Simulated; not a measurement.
# Al2O3: tests of the settings, part 2 of 2

The task, for Al2O3: make a base run at the listed cell, then see how the functional moves the results, then test the set of potentials.

DFT PBE, scalar-relativistic, plane waves, PAW for the base; runs at other levels say so in their headings and inputs. The steps go on from the part before. Steps at another level of theory say so in their titles or inputs.

## 5. Functional: PBEsol

Input file input.yaml:

```yaml
crystal:
  lattice:
    - [4.83555843, -2.75216853, 0.0]
    - [4.83555843, 2.75216853, 0.0]
    - [0.0, 0.0, 4.92453293]
  atoms:
    - { symbol: Al, position: [0.99232898, 0.67136322, 0.93177223] }
    - { symbol: Al, position: [0.32863678, 0.00767102, 0.93177223] }
    - { symbol: Al, position: [0.67136322, 0.99232898, 0.43177223] }
    - { symbol: Al, position: [0.00767102, 0.32863678, 0.43177223] }
    - { symbol: O, position: [0.78089821, 0.21910179, 0.4891512] }
    - { symbol: O, position: [0.89893713, 0.65883601, 0.58752217] }
    - { symbol: O, position: [0.34116399, 0.10106287, 0.58752217] }
    - { symbol: O, position: [0.65883601, 0.89893713, 0.08752217] }
    - { symbol: O, position: [0.10106287, 0.34116399, 0.08752217] }
    - { symbol: O, position: [0.21910179, 0.78089821, 0.9891512] }
basis:
  ecutwfc: 420
kpoints:
  mp_grid: { grid: [6, 6, 6] }
hamiltonian:
  xc: pbesol
scf:
  occupations: { method: gaussian, width: 0.02 }
output:
  forces: true
  stress: true
  eigenvalues: true
```

Started as:

```console
dft run input.yaml --threads 2 --pin off --max-ram 5120MiB --backend cpu --events-out ev --progress --plain --runs-dir out
```

Output, cut to the lines that bear on the results:

```text
Warning: RAYON_NUM_THREADS=2 ignored (pool sized by the plan → 2); use --threads N
[...]
Pseudopotentials: kind: paw
Pseudopotential: Al, paw, valence charge 3, recommended cutoff 420 eV (normal), Al.paw
Pseudopotential: O, paw, valence charge 6, recommended cutoff 420 eV (normal), O.paw
Functional definition: PBEsol
[...]
Crystal: 10 atoms, lattice volume = 131.074 Å³
Basis set: ecut = 420 eV, 2557 PW (Γ), exchange–correlation on 80×80×72 points (8 copies of the dense FFT grid, shifted against one another)
Bands: 34, of which v1, the nominal top of the filled ones, is band 24 counted from 1 (23 counted from 0)
Symmetry: 4 space group operations
Space group: Cmc21 (ITA 36), of the structure as read, at distance tolerance 5.1e-5 Å
k-points: 52 of 216 (time reversal used)
[...]
SCF iter   7: F=-5477.501376 eV  HF=-5477.501376 eV  |F-HF|=5.74e-8  |Δ(HF+E_count)|=   1.14e-6  Δρ=4.17e-6  dr2=3.15e-8  ethr=2.08e-10  ⟨swp⟩=11.1  Hψ=8718  notcnv=0
[...]
SCF converged after 7 iterations
Free energy (F): -5477.501376 eV
[...]
E sigma→0 (E₀):  -5477.501376 eV
Fermi energy:    4.725104 eV
[...]
--- Forces (eV/Å), atoms counted from 1 ---
  atom   1  Al     0.08141960    -0.00817949    -0.01617787
  atom   2  Al    -0.08141960    -0.00817949    -0.01617787
  atom   3  Al     0.08141960     0.00817949    -0.01617787
  atom   4  Al    -0.08141960     0.00817949    -0.01617787
  atom   5  O      0.00000000     0.05829103     0.06654838
  atom   6  O     -0.01634206     0.00589034    -0.01709682
  atom   7  O      0.01634206     0.00589034    -0.01709682
  atom   8  O     -0.01634206    -0.00589034    -0.01709682
[...]
--- Stress (GPa, compression-positive) ---
        1.815303       0.000000       0.000000
        0.000000       1.789559       0.000000
        0.000000       0.000000       1.808380
  P = ⅓ Tr σ = 1.8044 GPa (18.044 kbar)
--- Band table (eV; the first three rows and the last of 52) ---
[...]
```

Run time: 14 s. Hardware: 2 threads of Intel Xeon at 2.70GHz, shared host; peak memory 0.47 GiB.

Read-out: -547.7501 eV/atom at zero smearing, pressure 1.80 GPa, largest force 0.088 eV/Å and a gap of 4.24 eV on the mesh.

## 6. Functional: r2SCAN

Changes to input.yaml since step 5:

```diff
@@ -17,3 +17,3 @@
 basis:
-  ecutwfc: 420
+  ecutwfc: 500
 kpoints:
@@ -21,3 +21,3 @@
 hamiltonian:
-  xc: pbesol
+  xc: r2scan
 scf:
```

Started as:

```console
dft run input.yaml --threads 2 --pin off --max-ram 5120MiB --backend cpu --events-out ev --progress --plain --runs-dir out
```

Output, cut to the lines that bear on the results:

```text
Warning: RAYON_NUM_THREADS=2 ignored (pool sized by the plan → 2); use --threads N
[...]
[... 1 set-up line as earlier in the session ...]
Pseudopotential: Al, paw, valence charge 3, recommended cutoff 500 eV (meta_gga), Al.paw
Pseudopotential: O, paw, valence charge 6, recommended cutoff 500 eV (meta_gga), O.paw
Functional definition: r2SCAN
[...]
Crystal: 10 atoms, lattice volume = 131.074 Å³
Basis set: ecut = 500 eV, 3315 PW (Γ), exchange–correlation on 180×180×144 points (64 copies of the dense FFT grid, shifted against one another)
Bands: 34, of which v1, the nominal top of the filled ones, is band 24 counted from 1 (23 counted from 0)
[... 2 set-up lines as earlier in the session ...]
k-points: 52 of 216 (time reversal used)
[...]
SCF converged after 8 iterations
Free energy (F): -5589.653354 eV
[...]
E sigma→0 (E₀):  -5589.653354 eV
Fermi energy:    4.772491 eV
[...]
--- Forces (eV/Å), atoms counted from 1 ---
  atom   1  Al     0.06917221    -0.01927738    -0.00058887
  atom   2  Al    -0.06917221    -0.01927738    -0.00058887
  atom   3  Al     0.06917221     0.01927738    -0.00058887
  atom   4  Al    -0.06917221     0.01927738    -0.00058887
  atom   5  O      0.00000000    -0.01201016    -0.00347540
  atom   6  O      0.00430478     0.00462467     0.00232442
  atom   7  O     -0.00430478     0.00462467     0.00232442
  atom   8  O      0.00430478    -0.00462467     0.00232442
[...]
--- Stress (GPa, compression-positive) ---
       -0.090296       0.000000       0.000000
        0.000000       0.430289       0.000000
        0.000000       0.000000       0.420272
  P = ⅓ Tr σ = 0.2534 GPa (2.534 kbar)
--- Band table (eV; the first three rows and the last of 52) ---
[...]
```

Run time: 27 s. Hardware: 2 threads of Intel Xeon at 2.70GHz, shared host; peak memory 0.74 GiB.

Read-out: -558.9653 eV/atom at zero smearing, pressure 0.25 GPa, largest force 0.072 eV/Å and a gap of 4.97 eV on the mesh.

## 7. The sweep of the functional side by side

The atoms stay where they are; pressure is positive in compression.

```tsv
functional	mesh	cutoff (eV)	gap on the mesh (eV)	pressure (GPa)	largest force (eV/Å)	CPU time	time against the first
PBE	6×6×6	420	4.35	4.6	0.172	37 s	1
LDA	6×6×6	420	4.18	-2.4	0.113	33 s	0.9
PBEsol	6×6×6	420	4.24	1.8	0.088	27 s	0.74
r2SCAN	6×6×6	500	4.97	0.3	0.072	52 s	1.4
```

CPU times come from a shared host, so they are rough.

## 8. Set of potentials set to PAW (harder set)

Changes to input.yaml since step 6:

```diff
@@ -16,4 +16,3 @@
     - { symbol: O, position: [0.21910179, 0.78089821, 0.9891512] }
-basis:
-  ecutwfc: 500
+basis: {}
 kpoints:
@@ -21,3 +20,4 @@
 hamiltonian:
-  xc: r2scan
+  xc: pbe
+  pseudopotentials: { kind: paw, source: dft }
 scf:
```

Started as:

```console
dft run input.yaml --threads 2 --pin off --max-ram 5120MiB --backend cpu --events-out ev --progress --plain --runs-dir out
```

Output, cut to the lines that bear on the results:

```text
Warning: RAYON_NUM_THREADS=2 ignored (pool sized by the plan → 2); use --threads N
[...]
[... 1 set-up line as earlier in the session ...]
Pseudopotential: Al, paw, valence charge 11, recommended cutoff 900 eV (normal), Al.paw
Pseudopotential: O, paw, valence charge 6, recommended cutoff 930 eV (normal), O.paw
[... 1 set-up line as earlier in the session ...]
[...]
Crystal: 10 atoms, lattice volume = 131.074 Å³
Basis set: ecut = 930 eV, 8429 PW (Γ), exchange–correlation on 128×128×120 points (8 copies of the dense FFT grid, shifted against one another)
Bands: 50, of which v1, the nominal top of the filled ones, is band 40 counted from 1 (39 counted from 0)
[... 2 set-up lines as earlier in the session ...]
k-points: 52 of 216 (time reversal used)
[...]
SCF iter   9: F=-13143.436968 eV  HF=-13143.436968 eV  |F-HF|=7.90e-8  |Δ(HF+E_count)|=   1.71e-6  Δρ=5.41e-6  dr2=2.96e-8  ethr=1.25e-10  ⟨swp⟩=12.7  Hψ=13915  notcnv=0
[...]
SCF converged after 9 iterations
Free energy (F): -13143.436968 eV
[...]
E sigma→0 (E₀):  -13143.436968 eV
Fermi energy:    5.923125 eV
[...]
--- Forces (eV/Å), atoms counted from 1 ---
  atom   1  Al     0.06554893    -0.02379274    -0.02548612
  atom   2  Al    -0.06554893    -0.02379274    -0.02548612
  atom   3  Al     0.06554893     0.02379274    -0.02548612
  atom   4  Al    -0.06554893     0.02379274    -0.02548612
  atom   5  O      0.00000000     0.14245793     0.10132889
  atom   6  O      0.00444064    -0.00907634    -0.02518404
  atom   7  O     -0.00444064    -0.00907634    -0.02518404
  atom   8  O      0.00444064     0.00907634    -0.02518404
[...]
--- Stress (GPa, compression-positive) ---
        4.635741       0.000000       0.000000
        0.000000       4.541987       0.000000
        0.000000       0.000000       4.714580
  P = ⅓ Tr σ = 4.6308 GPa (46.308 kbar)
--- Band table (eV; the first three rows and the last of 52) ---
[...]
```

It took 55 s on 2 threads of Intel Xeon at 2.70GHz, shared host; peak memory 1.1 GiB.

Read-out: -1314.3437 eV/atom at zero smearing, pressure 4.63 GPa, largest force 0.175 eV/Å and a gap of 4.37 eV on the mesh.

## 9. Set of potentials: norm-conserving potentials

Changes to input.yaml since step 8:

```diff
@@ -21,3 +21,3 @@
   xc: pbe
-  pseudopotentials: { kind: paw, source: dft }
+  pseudopotentials: { kind: nc }
 scf:
```

Started as:

```console
dft run input.yaml --threads 2 --pin off --max-ram 5120MiB --backend cpu --events-out ev --progress --plain --runs-dir out
```

Output, cut to the lines that bear on the results:

```text
Warning: RAYON_NUM_THREADS=2 ignored (pool sized by the plan → 2); use --threads N
[...]
Pseudopotentials: kind: nc
Pseudopotential: Al, nc, valence charge 3, recommended cutoff 544.227725 eV (normal), Al.nc.paw
Pseudopotential: O, nc, valence charge 6, recommended cutoff 1240 eV (normal), O.nc.paw
[... 1 set-up line as earlier in the session ...]
[...]
Crystal: 10 atoms, lattice volume = 131.074 Å³
Basis set: ecut = 1240 eV, 12997 PW (Γ), exchange–correlation on 128×128×120 points (8 copies of the dense FFT grid, shifted against one another)
Bands: 34, of which v1, the nominal top of the filled ones, is band 24 counted from 1 (23 counted from 0)
[... 2 set-up lines as earlier in the session ...]
k-points: 52 of 216 (time reversal used)
[...]
SCF iter   9: F=-3469.062046 eV  HF=-3469.062046 eV  |F-HF|=4.08e-8  |Δ(HF+E_count)|=   1.08e-6  Δρ=5.96e-6  dr2=3.99e-8  ethr=2.08e-10  ⟨swp⟩=10.0  Hψ=8734  notcnv=0
[...]
SCF converged after 9 iterations
Free energy (F): -3469.062046 eV
[...]
E sigma→0 (E₀):  -3469.062046 eV
Fermi energy:    4.874130 eV
[...]
--- Forces (eV/Å), atoms counted from 1 ---
  atom   1  Al     0.05672112    -0.02077111    -0.02697909
  atom   2  Al    -0.05672112    -0.02077111    -0.02697909
  atom   3  Al     0.05672112     0.02077111    -0.02697909
  atom   4  Al    -0.05672112     0.02077111    -0.02697909
  atom   5  O      0.00000000     0.13984401     0.09863423
  atom   6  O     -0.00318619    -0.01289497    -0.02233357
  atom   7  O      0.00318619    -0.01289497    -0.02233357
  atom   8  O     -0.00318619     0.01289497    -0.02233357
[...]
--- Stress (GPa, compression-positive) ---
        4.612212       0.000000       0.000000
        0.000000       4.315983       0.000000
        0.000000       0.000000       4.424359
  P = ⅓ Tr σ = 4.4509 GPa (44.509 kbar)
--- Band table (eV; the first three rows and the last of 52) ---
[...]
```

It took 60 s on 2 threads of Intel Xeon at 2.70GHz, shared host; peak memory 1 GiB.

This run gives -346.9062 eV/atom at zero smearing, pressure 4.45 GPa, largest force 0.171 eV/Å and a gap of 4.35 eV on the mesh.

## 10. What the set of potentials changes

The atoms stay where they are; pressure is positive in compression.

```tsv
set of potentials	cutoff (eV)	gap on the mesh (eV)	pressure (GPa)	largest force (eV/Å)	CPU time	time against the first
PAW (default set)	420	4.35	4.6	0.172	37 s	1
PAW (harder set)	930	4.37	4.6	0.175	1.8 min	2.9
norm-conserving potentials	1240	4.35	4.5	0.171	1.9 min	3.2
```

CPU times come from a shared host, so they are rough.

## 11. Outcome

This closing draws on all 2 parts.

| quantity | value |
| --- | --- |
| base run | pressure 4.6 GPa, largest force 0.17 eV/Å, gap on the mesh 4.35 eV |
| gap on the mesh (eV) by functional | PBE: 4.35; LDA: 4.18; PBEsol: 4.24; r2SCAN: 4.97 |
| gap on the mesh (eV) by set of potentials | PAW (default set): 4.35; PAW (harder set): 4.37; norm-conserving potentials: 4.35 |

In words: The gap on the mesh runs from 4.18 eV (LDA) to 4.97 eV (r2SCAN). At this one cell the pressure rises in the order LDA, r2SCAN, PBEsol, PBE: the lower it is, the smaller the cell that the functional prefers. The gap on the mesh runs from 4.35 eV (norm-conserving potentials) to 4.37 eV (PAW (harder set)). The sets of potentials differ by 0.2 GPa in pressure; their total energies have different zeros and cannot be compared.
